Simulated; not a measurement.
**LiMg: single points about a listed cell**

A set of self-consistent runs on LiMg under distortions that keep the symmetry, to map its energy surface near the listed cell.

Program: an electronic-structure code. Level of theory: DFT PBEsol, scalar-relativistic, plane waves, PAW. These are calculated values, not measurements.

**1. Starting point**

Symmetry: Pmma, No. 51, orthorhombic system. Conventional cell: a = 4.913 Å, b = 3.340 Å, c = 4.934 Å, α = 90.00°, β = 90.00°, γ = 90.00°. Li (site symmetry mm2) has 8 Mg at 2.97 to 2.98 Å and 6 Li at 3.34 to 3.53 Å as nearest neighbours. Around Mg (site symmetry mm2) lie 8 Li at 2.97 to 2.98 Å and 6 Mg at 3.34 to 3.52 Å.

Structure file:

```
Li Mg
1.0
     4.91263    0.00000    0.00000
     0.00000    3.34025    0.00000
     0.00000    0.00000    4.93396
Li Mg
2 2
Direct
  0.75000 0.00000 0.25712
  0.25000 0.00000 0.74288
  0.25000 0.50000 0.24387
  0.75000 0.50000 0.75613
```

The structure comes from the Materials Project (structure only).

**2. A change within the space group**

The change: strain xx, yy, zz, yz, xz, xy = -7.8, -5.1, +2.6, +0.0, +0.0, +0.0 %; atoms moved by 0.03 Å root mean square, at most 0.04 Å.

File input.yaml:

```yaml
crystal:
  lattice:
    - [4.53101229, 0.0, 0.0]
    - [0.0, 3.170029911, 0.0]
    - [0.0, 0.0, 5.0606630671]
  atoms:
    - { symbol: Li, position: [0.75, 0.0, 0.2618880099] }
    - { symbol: Li, position: [0.25, 0.0, 0.7381119901] }
    - { symbol: Mg, position: [0.25, 0.5, 0.2367191337] }
    - { symbol: Mg, position: [0.75, 0.5, 0.7632808663] }
basis:
  ecutwfc: 420
kpoints:
  mp_grid: { grid: [8, 12, 8] }
hamiltonian:
  xc: pbesol
scf:
  occupations: { method: gaussian, width: 0.1 }
output:
  forces: true
  stress: true
  eigenvalues: true
  populations: true
```

On the command line:

```sh
dft run input.yaml --threads 1 --pin off --max-ram 1331MiB --backend cpu --events-out ev --progress --plain --runs-dir out
```

Log:

```text
Warning: RAYON_NUM_THREADS=1 ignored (pool sized by the plan → 1); use --threads N
Engine: dft, x86_64-unknown-linux-gnu
Pseudopotentials: kind: paw
Pseudopotential: Li, paw, valence charge 3, recommended cutoff 420 eV (normal), Li.paw
Pseudopotential: Mg, paw, valence charge 10, recommended cutoff 420 eV (normal), Mg.paw
Functional definition: PBEsol
  exchange = pbesol_x
  correlation = pbesol_c
Crystal: 4 atoms, lattice volume = 72.689 Å³
Basis set: ecut = 420 eV, 1433 PW (Γ), exchange–correlation on 64×48×72 points (8 copies of the dense FFT grid, shifted against one another)
Bands: 17, of which v1, the nominal top of the filled ones, is band 13 counted from 1 (12 counted from 0)
Symmetry: 8 space group operations
Space group: Pmma (ITA 51), of the structure as read, at distance tolerance 4.2e-5 Å
k-points: 175 of 768
Non-local potential: Li, projectors of the file, l = 0: 3, l = 1: 2, l = 2: 1
Non-local potential: Mg, projectors of the file, l = 0: 3, l = 1: 2, l = 2: 1
PAW form: soft (Blöchl's): semilocal exchange-correlation on the pseudo side does not see the compensation charge
PAW frozen core: Mg, regenerated for the run's functional, and the local potential with it (the file was generated under x = pbe(κ = 0.804, μ = 0.2195149727645171), c = pbe(β = 0.06672455060314922))
PAW one-centre angular grid: Li, 110 points (default); XC on 64 Gauss nodes
PAW one-centre angular grid: Mg, 110 points (default); XC on 64 Gauss nodes
Initial density: superposition of atomic densities (neutral atoms: chi_scale 0, normalization atom), corrected by the library's trained network
Initial wavefunctions: pseudopotential atomic-orbital guess
Functional: x = pbesol(κ = 0.804, μ = 0.12345679012345678), c = pbesol(β = 0.046)
SCF iter   1: F=—  HF=-4230.164300 eV  |F-HF|=—  |Δ(HF+E_count)|=         —  Δρ=1.98e-3  dr2=1.55e-3  ethr=1.77e-3  ⟨swp⟩=4.8  Hψ=13801  notcnv=0
preconditioner: auto → Kerker (q_TF=auto, 2.299 Å⁻¹)  [metal: Δε(μ)=0.005 eV  Ē_g=5.229 eV  σ=0.100 eV  W_gap=0.03  n_scr=10 (ndim 8)  ℏωp=10.7 eV  f_vac=0.000  D(μ)=1.55/eV (n_scr^D=8)]
SCF iter   2: F=—  HF=-4230.161556 eV  |F-HF|=—  |Δ(HF+E_count)|=   2.74e-3  Δρ=9.49e-4  dr2=5.18e-4  ethr=5.98e-6  ⟨swp⟩=2.8  Hψ=6768  notcnv=0
SCF iter   3: F=—  HF=-4230.161080 eV  |F-HF|=—  |Δ(HF+E_count)|=   4.76e-4  Δρ=2.41e-4  dr2=6.84e-5  ethr=1.99e-6  ⟨swp⟩=2.0  Hψ=4850  notcnv=0
SCF iter   4: F=—  HF=-4230.161061 eV  |F-HF|=—  |Δ(HF+E_count)|=   1.90e-5  Δρ=9.53e-5  dr2=1.93e-6  ethr=2.63e-7  ⟨swp⟩=2.5  Hψ=5087  notcnv=0
SCF iter   5: F=—  HF=-4230.161058 eV  |F-HF|=—  |Δ(HF+E_count)|=   3.36e-6  Δρ=2.00e-5  dr2=3.83e-7  ethr=7.43e-9  ⟨swp⟩=2.0  Hψ=4827  notcnv=0
SCF iter   6: F=-4230.161058 eV  HF=-4230.161058 eV  |F-HF|=2.77e-8  |Δ(HF+E_count)|=   6.59e-8  Δρ=6.33e-6  dr2=3.21e-8  ethr=3.85e-10  ⟨swp⟩=5.4  Hψ=11739  notcnv=0
SCF 1 converged in 6 iterations: F = -4230.161058 eV  dr2 = 3.21e-8
SCF converged after 6 iterations
Free energy (F): -4230.161058 eV
Harris-Foulkes:  -4230.161058 eV  (|F-HF|=2.77e-8)
Internal energy: -4230.153311 eV  (E = F + TS)
E sigma→0 (E₀):  -4230.157184 eV
Entropy (-TS):   -0.007747 eV (-1.937 meV/atom)
Fermi energy:    4.356794 eV
--- Per-component energies (eV) ---
  E_band       = -890.937726
  E_kinetic    = 194.982311
  E_local      = -3608.462652  (includes V_loc(G=0)·N_el)
  E_nonlocal   = 126.764430
  E_hartree    = 1286.440634
  E_xc         = -77.618194
  E_vxc        = -100.659524  (∫ρ·V_xc dr)
  E_paw        = -601.485738  (= ΣΔE_a)
  E_vpaw       = -76.433038  (= ΣTr[D̂ρ^β])
  E_aug_tail   = 0.000026  (compensation charges beyond the density's cutoff)
  E_ewald      = -1550.891853
  E_core_change = 0.117725  (= ΣΔE_core)
  E_smearing   = -0.007747  (= −TS)
  E_closure    = -0.000000  (closes the sum)
  Σ components = -4230.161058   (vs F -4230.161058, Δ=0.00e0)
--- Forces (eV/Å), atoms counted from 1 ---
  atom   1  Li     0.00000000     0.00000000     0.03814869
  atom   2  Li     0.00000000     0.00000000    -0.03814869
  atom   3  Mg     0.00000000     0.00000000     0.04122142
  atom   4  Mg     0.00000000     0.00000000    -0.04122142
  max |Σ_I F_I| component: 0.00e0 eV/Å
--- Stress (GPa, compression-positive) ---
        6.888784       0.000000       0.000000
        0.000000       4.493887       0.000000
        0.000000       0.000000      -2.002832
  P = ⅓ Tr σ = 3.1266 GPa (31.266 kbar)
--- Band table (eV; the first three rows and the last of 175) ---
  k-point 0: bands = ["-70.9975", "-70.9966", "-41.0375", "-41.0329", "-37.9547", "-37.9475", "-37.9325", "-37.9298", "-37.9285", "-37.9234", "-1.4995", "3.0195", "4.0385", "4.2297", "6.7243", "8.9495", "9.7251"]
  k-point 1: bands = ["-70.9975", "-70.9967", "-41.0373", "-41.0331", "-37.9545", "-37.9477", "-37.9321", "-37.9298", "-37.9285", "-37.9237", "-1.4202", "2.3097", "4.1236", "5.0407", "6.8414", "8.1421", "9.2574"]
  k-point 2: bands = ["-70.9974", "-70.9967", "-41.0369", "-41.0335", "-37.9539", "-37.9483", "-37.9312", "-37.9296", "-37.9286", "-37.9246", "-1.1828", "1.3454", "4.3788", "6.1420", "7.0865", "7.3424", "8.5870"]
  k-point 174: bands = ["-70.9960", "-70.9960", "-41.0304", "-41.0304", "-37.9505", "-37.9505", "-37.9477", "-37.9477", "-37.9254", "-37.9254", "3.7871", "3.7871", "3.8829", "3.8829", "5.1332", "5.1332", "6.7822"]
--- Löwdin populations: 4 sites ---
  site symbol       q [e]
     0     Li      3.1154
     1     Li      3.1154
     2     Mg      9.2789
     3     Mg      9.2789
  spilling = 0.046587 (of n_electrons = 26.000000)
```

It took 24 s on 1 thread of an x86-64 CPU, shared host; peak memory 0.46 GiB.

Site by site:

```csv
atom,Löwdin electrons
Li1,3.12
Li2,3.12
Mg3,9.28
Mg4,9.28
```

The Löwdin counts miss 1.21 of the 26 electrons, which the atomic orbitals do not span, so they are no charges.

**3. A change within the space group**

The change: strain xx, yy, zz, yz, xz, xy = +8.4, -2.9, +1.6, +0.0, +0.0, +0.0 %; atoms moved by 0.25 Å root mean square, at most 0.28 Å.

File input.yaml:

```yaml
crystal:
  lattice:
    - [5.3228291875, 0.0, 0.0]
    - [0.0, 3.2431813641, 0.0]
    - [0.0, 0.0, 5.0131983815]
  atoms:
    - { symbol: Li, position: [0.75, 0.0, 0.3132926479] }
    - { symbol: Li, position: [0.25, 0.0, 0.6867073521] }
    - { symbol: Mg, position: [0.25, 0.5, 0.1993865719] }
    - { symbol: Mg, position: [0.75, 0.5, 0.8006134281] }
basis:
  ecutwfc: 420
kpoints:
  mp_grid: { grid: [8, 12, 8] }
hamiltonian:
  xc: pbesol
scf:
  occupations: { method: gaussian, width: 0.1 }
output:
  forces: true
  stress: true
  eigenvalues: true
  write_density: true
  write_potential: true
  elf: true
  volumetric_format: npy
```

On the command line:

```sh
dft run input.yaml --threads 1 --pin off --max-ram 1331MiB --backend cpu --events-out ev --progress --plain --runs-dir out
```

Log:

```text
Warning: RAYON_NUM_THREADS=1 ignored (pool sized by the plan → 1); use --threads N
[... 7 set-up lines as earlier in the session ...]
Crystal: 4 atoms, lattice volume = 86.542 Å³
Basis set: ecut = 420 eV, 1703 PW (Γ), exchange–correlation on 72×48×72 points (8 copies of the dense FFT grid, shifted against one another)
Bands: 17, of which v1, the nominal top of the filled ones, is band 13 counted from 1 (12 counted from 0)
[... 1 set-up line as earlier in the session ...]
Space group: Pmma (ITA 51), of the structure as read, at distance tolerance 4.4e-5 Å
k-points: 175 of 768
[... 9 set-up lines as earlier in the session ...]
SCF iter   1: F=—  HF=-4230.209720 eV  |F-HF|=—  |Δ(HF+E_count)|=         —  Δρ=1.70e-3  dr2=2.09e-3  ethr=1.77e-3  ⟨swp⟩=4.7  Hψ=14102  notcnv=0
preconditioner: auto → Kerker (q_TF=auto, 2.233 Å⁻¹)  [metal: Δε(μ)=0.027 eV  Ē_g=4.700 eV  σ=0.100 eV  W_gap=0.15  n_scr=10 (ndim 8)  ℏωp=9.8 eV  f_vac=0.000  D(μ)=1.29/eV (n_scr^D=4)]
SCF iter   2: F=—  HF=-4230.207192 eV  |F-HF|=—  |Δ(HF+E_count)|=   2.53e-3  Δρ=8.64e-4  dr2=8.21e-4  ethr=8.04e-6  ⟨swp⟩=2.3  Hψ=5532  notcnv=0
SCF iter   3: F=—  HF=-4230.206703 eV  |F-HF|=—  |Δ(HF+E_count)|=   4.89e-4  Δρ=2.29e-4  dr2=9.98e-5  ethr=3.16e-6  ⟨swp⟩=2.0  Hψ=4759  notcnv=0
SCF iter   4: F=—  HF=-4230.206685 eV  |F-HF|=—  |Δ(HF+E_count)|=   1.80e-5  Δρ=1.56e-4  dr2=6.52e-6  ethr=3.84e-7  ⟨swp⟩=2.0  Hψ=5216  notcnv=0
SCF iter   5: F=—  HF=-4230.206674 eV  |F-HF|=—  |Δ(HF+E_count)|=   1.11e-5  Δρ=4.67e-5  dr2=6.53e-7  ethr=2.51e-8  ⟨swp⟩=2.0  Hψ=4719  notcnv=0
SCF iter   6: F=-4230.206673 eV  HF=-4230.206673 eV  |F-HF|=1.02e-7  |Δ(HF+E_count)|=   8.19e-7  Δρ=1.38e-5  dr2=8.96e-8  ethr=3.85e-10  ⟨swp⟩=9.5  Hψ=24019  notcnv=0
SCF 1 converged in 6 iterations: F = -4230.206673 eV  dr2 = 8.96e-8
  Residual-converged pass: ⟨swp⟩=1.0  Hψ=3683  notcnv=0  max |occ|·‖R‖ = 7.1e-9 eV (tolerance 1.0e-8 eV)  dr2=8.96e-8  dr2_onsite=7.19e-8  max |Δocc| = 2.1e-13
SCF converged after 6 iterations
Free energy (F): -4230.206673 eV
Harris-Foulkes:  -4230.206673 eV  (|F-HF|=1.02e-7)
Internal energy: -4230.200256 eV  (E = F + TS)
E sigma→0 (E₀):  -4230.203464 eV
Entropy (-TS):   -0.006417 eV (-1.604 meV/atom)
Fermi energy:    3.317338 eV
--- Per-component energies (eV) ---
  E_band       = -922.978050
  E_kinetic    = 191.388182
  E_local      = -3761.547345  (includes V_loc(G=0)·N_el)
  E_nonlocal   = 126.624720
  E_hartree    = 1348.282355
  E_xc         = -75.618319
  E_vxc        = -98.001590  (∫ρ·V_xc dr)
  E_paw        = -602.171382  (= ΣΔE_a)
  E_vpaw       = -77.990769  (= ΣTr[D̂ρ^β])
  E_aug_tail   = 0.000023  (compensation charges beyond the density's cutoff)
  E_ewald      = -1457.276215
  E_core_change = 0.117725  (= ΣΔE_core)
  E_smearing   = -0.006417  (= −TS)
  E_closure    = 0.000000  (closes the sum)
  Σ components = -4230.206673   (vs F -4230.206673, Δ=0.00e0)
--- Forces (eV/Å), atoms counted from 1 ---
  atom   1  Li     0.00000000     0.00000000    -0.17940902
  atom   2  Li     0.00000000     0.00000000     0.17940902
  atom   3  Mg     0.00000000     0.00000000    -0.05648582
  atom   4  Mg     0.00000000     0.00000000     0.05648582
  max |Σ_I F_I| component: 2.08e-17 eV/Å
--- Stress (GPa, compression-positive) ---
       -4.175030       0.000000       0.000000
        0.000000      -0.613884       0.000000
        0.000000       0.000000       0.675294
  P = ⅓ Tr σ = -1.3712 GPa (-13.712 kbar)
--- Band table (eV; the first three rows and the last of 175) ---
  k-point 0: bands = ["-72.3291", "-72.3286", "-42.3824", "-42.3789", "-39.2795", "-39.2759", "-39.2686", "-39.2620", "-39.2607", "-39.2599", "-2.1092", "2.2134", "2.6717", "2.8023", "4.5935", "7.6054", "7.7545"]
  k-point 1: bands = ["-72.3291", "-72.3286", "-42.3824", "-42.3790", "-39.2794", "-39.2760", "-39.2686", "-39.2621", "-39.2607", "-39.2599", "-2.0311", "1.7706", "2.3021", "3.4304", "4.9745", "6.5468", "7.4086"]
  k-point 2: bands = ["-72.3291", "-72.3286", "-42.3823", "-42.3790", "-39.2793", "-39.2761", "-39.2684", "-39.2622", "-39.2607", "-39.2599", "-1.7993", "0.8189", "2.5682", "3.8160", "5.4064", "5.4810", "7.4002"]
  k-point 174: bands = ["-72.3281", "-72.3281", "-42.3773", "-42.3773", "-39.2771", "-39.2771", "-39.2741", "-39.2741", "-39.2635", "-39.2635", "2.8976", "2.8976", "3.0973", "3.0973", "3.7886", "3.7886", "5.4725"]
```

It took 32 s on 1 thread of an x86-64 CPU, shared host; peak memory 0.49 GiB.

Density in a lattice plane of the grid's cell (edges 3.24 and 5.01 Å, at 0.250 of the third edge), which holds Li and Mg.

Values in e/Å³, 12 rows by 8 columns:
```
 0.06  0.06  0.07  0.08  0.08  0.08  0.07  0.06
 0.15  0.08  0.06  0.07  0.07  0.07  0.06  0.08
 4.06  0.95  0.07  0.06  0.06  0.06  0.07  0.95
 7.77  1.98  0.07  0.06  0.06  0.06  0.07  1.98
 0.97  0.23  0.06  0.06  0.07  0.06  0.06  0.23
 0.07  0.07  0.07  0.08  0.08  0.08  0.07  0.07
 0.08  0.08  0.09  0.10  0.10  0.10  0.09  0.08
 0.09  0.09  0.12  0.40  1.12  0.40  0.12  0.09
 0.10  0.10  0.24  5.49 17.20  5.49  0.24  0.10
 0.10  0.10  0.28  7.11 21.94  7.11  0.28  0.10
 0.09  0.09  0.12  0.72  2.25  0.72  0.12  0.09
 0.07  0.08  0.09  0.10  0.11  0.10  0.09  0.08
```
Columns run along the first of these edges and rows up along the second, over one cell in 8 and 12 even steps from the bottom left corner. Atoms in the plane (fractional): Li at (0.00, 0.69), Mg at (0.50, 0.20).

ELF in the same plane.

Ten even steps from ' ' (0.01) to '@' (0.99):
```
--==========----------==========
....::--==++++++++++++++==--::..
        ::==++++++++++==::      
--::      ::==++++++==::      ::
@@%%==    ..--======--..    ==%%
@@@@%%..    ::======::    ..%%@@
@@@@##..  ..::======::..  ..##@@
**++::    ..--==++==--..    ::++
        ..--++++++++++--..      
    ..::==++++++++++++++==::..  
----==++++====------====++++==--
******++==::..      ..::==++****
******==..    ......    ..==****
##**++::  ..::--==--::..  ::++**
****==..  ::==------==::  ..==**
****--    --==::::::==--    --**
****--    ::==------==::    --**
****==..  ..::------::..  ..==**
**++++--..    ......    ..--++++
++++++==--..          ..--==++++
```
Columns run along the first of these edges and rows up along the second, over one cell in 16 and 20 even steps from the bottom left corner. Atoms in the plane (fractional): Li at (0.00, 0.69), Mg at (0.50, 0.20).

Both are smooth fields of the valence electrons: close to the nuclei they are not physical.

Outside the cores ELF peaks at 0.72 on the Mg–Mg line, 1.7 Å from Mg; 0.71 between the atoms, 1.7 Å from Mg; 0.62 beside Mg, off the lines to its neighbours, 1.7 Å from Mg.

**4. A distortion that keeps the symmetry**

The change: strain xx, yy, zz, yz, xz, xy = +5.6, -3.0, -3.7, +0.0, +0.0, +0.0 %; atoms moved by 0.06 Å root mean square, at most 0.07 Å.

File input.yaml:

```yaml
crystal:
  lattice:
    - [5.1892549138, 0.0, 0.0]
    - [0.0, 3.2397743101, 0.0]
    - [0.0, 0.0, 4.7499223293]
  atoms:
    - { symbol: Li, position: [0.75, 0.0, 0.2479800164] }
    - { symbol: Li, position: [0.25, 0.0, 0.7520199836] }
    - { symbol: Mg, position: [0.25, 0.5, 0.2293032751] }
    - { symbol: Mg, position: [0.75, 0.5, 0.7706967249] }
basis:
  ecutwfc: 420
kpoints:
  mp_grid: { grid: [8, 12, 8] }
hamiltonian:
  xc: pbesol
scf:
  occupations: { method: gaussian, width: 0.1 }
output:
  forces: true
  stress: true
  eigenvalues: true
```

On the command line:

```sh
dft run input.yaml --threads 1 --pin off --max-ram 1331MiB --backend cpu --events-out ev --progress --plain --runs-dir out
```

Log:

```text
Warning: RAYON_NUM_THREADS=1 ignored (pool sized by the plan → 1); use --threads N
[... 7 set-up lines as earlier in the session ...]
Crystal: 4 atoms, lattice volume = 79.856 Å³
Basis set: ecut = 420 eV, 1557 PW (Γ), exchange–correlation on 72×48×64 points (8 copies of the dense FFT grid, shifted against one another)
Bands: 17, of which v1, the nominal top of the filled ones, is band 13 counted from 1 (12 counted from 0)
[... 1 set-up line as earlier in the session ...]
Space group: Pmma (ITA 51), of the structure as read, at distance tolerance 4.3e-5 Å
k-points: 175 of 768
[... 9 set-up lines as earlier in the session ...]
SCF iter   1: F=—  HF=-4230.231541 eV  |F-HF|=—  |Δ(HF+E_count)|=         —  Δρ=1.78e-3  dr2=1.42e-3  ethr=1.77e-3  ⟨swp⟩=4.7  Hψ=14020  notcnv=0
preconditioner: auto → Kerker (q_TF=auto, 2.263 Å⁻¹)  [metal: Δε(μ)=0.009 eV  Ē_g=4.949 eV  σ=0.100 eV  W_gap=0.05  n_scr=10 (ndim 8)  ℏωp=10.2 eV  f_vac=0.000  D(μ)=1.62/eV (n_scr^D=8)]
SCF iter   2: F=—  HF=-4230.228991 eV  |F-HF|=—  |Δ(HF+E_count)|=   2.55e-3  Δρ=8.57e-4  dr2=4.75e-4  ethr=5.45e-6  ⟨swp⟩=2.6  Hψ=6548  notcnv=0
SCF iter   3: F=—  HF=-4230.228553 eV  |F-HF|=—  |Δ(HF+E_count)|=   4.38e-4  Δρ=2.07e-4  dr2=5.67e-5  ethr=1.83e-6  ⟨swp⟩=2.0  Hψ=5144  notcnv=0
SCF iter   4: F=—  HF=-4230.228510 eV  |F-HF|=—  |Δ(HF+E_count)|=   4.28e-5  Δρ=1.24e-4  dr2=3.53e-6  ethr=2.18e-7  ⟨swp⟩=2.0  Hψ=5234  notcnv=0
SCF iter   5: F=—  HF=-4230.228504 eV  |F-HF|=—  |Δ(HF+E_count)|=   6.07e-6  Δρ=4.26e-5  dr2=6.12e-7  ethr=1.36e-8  ⟨swp⟩=2.0  Hψ=4699  notcnv=0
SCF iter   6: F=—  HF=-4230.228504 eV  |F-HF|=—  |Δ(HF+E_count)|=   5.55e-7  Δρ=1.42e-5  dr2=1.03e-7  ethr=2.35e-9  ⟨swp⟩=2.0  Hψ=4699  notcnv=0
SCF iter   7: F=-4230.228504 eV  HF=-4230.228504 eV  |F-HF|=4.97e-9  |Δ(HF+E_count)|=   7.26e-8  Δρ=2.42e-6  dr2=4.68e-9  ethr=3.85e-10  ⟨swp⟩=4.5  Hψ=9226  notcnv=0
SCF 1 converged in 7 iterations: F = -4230.228504 eV  dr2 = 4.68e-9
SCF converged after 7 iterations
Free energy (F): -4230.228504 eV
Harris-Foulkes:  -4230.228504 eV  (|F-HF|=4.97e-9)
Internal energy: -4230.220417 eV  (E = F + TS)
E sigma→0 (E₀):  -4230.224460 eV
Entropy (-TS):   -0.008087 eV (-2.022 meV/atom)
Fermi energy:    3.757972 eV
--- Per-component energies (eV) ---
  E_band       = -908.896038
  E_kinetic    = 192.987563
  E_local      = -3689.491821  (includes V_loc(G=0)·N_el)
  E_nonlocal   = 126.655729
  E_hartree    = 1318.748463
  E_xc         = -76.523394
  E_vxc        = -99.203453  (∫ρ·V_xc dr)
  E_paw        = -601.885357  (= ΣΔE_a)
  E_vpaw       = -77.337259  (= ΣTr[D̂ρ^β])
  E_aug_tail   = 0.000030  (compensation charges beyond the density's cutoff)
  E_ewald      = -1500.829356
  E_core_change = 0.117725  (= ΣΔE_core)
  E_smearing   = -0.008087  (= −TS)
  E_closure    = 0.000000  (closes the sum)
  Σ components = -4230.228504   (vs F -4230.228504, Δ=0.00e0)
--- Forces (eV/Å), atoms counted from 1 ---
  atom   1  Li     0.00000000     0.00000000     0.26254538
  atom   2  Li     0.00000000     0.00000000    -0.26254538
  atom   3  Mg     0.00000000     0.00000000     0.30478032
  atom   4  Mg     0.00000000     0.00000000    -0.30478032
  max |Σ_I F_I| component: 0.00e0 eV/Å
--- Stress (GPa, compression-positive) ---
       -3.602601       0.000000       0.000000
        0.000000       1.486863       0.000000
        0.000000       0.000000       3.009158
  P = ⅓ Tr σ = 0.2978 GPa (2.978 kbar)
--- Band table (eV; the first three rows and the last of 175) ---
  k-point 0: bands = ["-71.7464", "-71.7459", "-41.7756", "-41.7729", "-38.6994", "-38.6947", "-38.6828", "-38.6791", "-38.6782", "-38.6766", "-1.8392", "2.5718", "3.3378", "3.4611", "5.8249", "8.0049", "8.5630"]
  k-point 1: bands = ["-71.7464", "-71.7459", "-41.7756", "-41.7731", "-38.6992", "-38.6949", "-38.6827", "-38.6791", "-38.6783", "-38.6768", "-1.7503", "2.3853", "2.6695", "4.0660", "6.4174", "7.4018", "7.5749"]
  k-point 2: bands = ["-71.7463", "-71.7459", "-41.7753", "-41.7734", "-38.6987", "-38.6953", "-38.6822", "-38.6790", "-38.6783", "-38.6773", "-1.4845", "1.3360", "2.9618", "4.4632", "6.1388", "6.7629", "7.8802"]
  k-point 174: bands = ["-71.7454", "-71.7454", "-41.7707", "-41.7707", "-38.6964", "-38.6964", "-38.6929", "-38.6929", "-38.6780", "-38.6780", "3.2552", "3.2552", "3.3489", "3.3489", "4.3880", "4.3880", "6.0691"]
```

Wall time 18 s (1 thread of an x86-64 CPU, shared host); peak memory 0.48 GiB.

**5. Summary of results**

| step | case | energy (meV/atom) | pressure (GPa) | largest force (eV/Å) | gap on the mesh (eV) |
| --- | --- | --- | --- | --- | --- |
| 2 | a change within the space group | +0.0 | 3.1 | 0.04 | 0.00 |
| 3 | a change within the space group | -11.6 | -1.4 | 0.18 | 0.00 |
| 4 | a distortion that keeps the symmetry | -16.8 | 0.3 | 0.30 | 0.00 |

Energies are counted from step 2, with the smearing taken to zero. A gap of 0.00 means none on the mesh at this level.

Among the distorted cells of the listed formula and level the largest force, 0.30 eV/Å, comes in step 4, shared by 2 atoms. The distorted cells of the listed formula and level show no gap on the mesh.
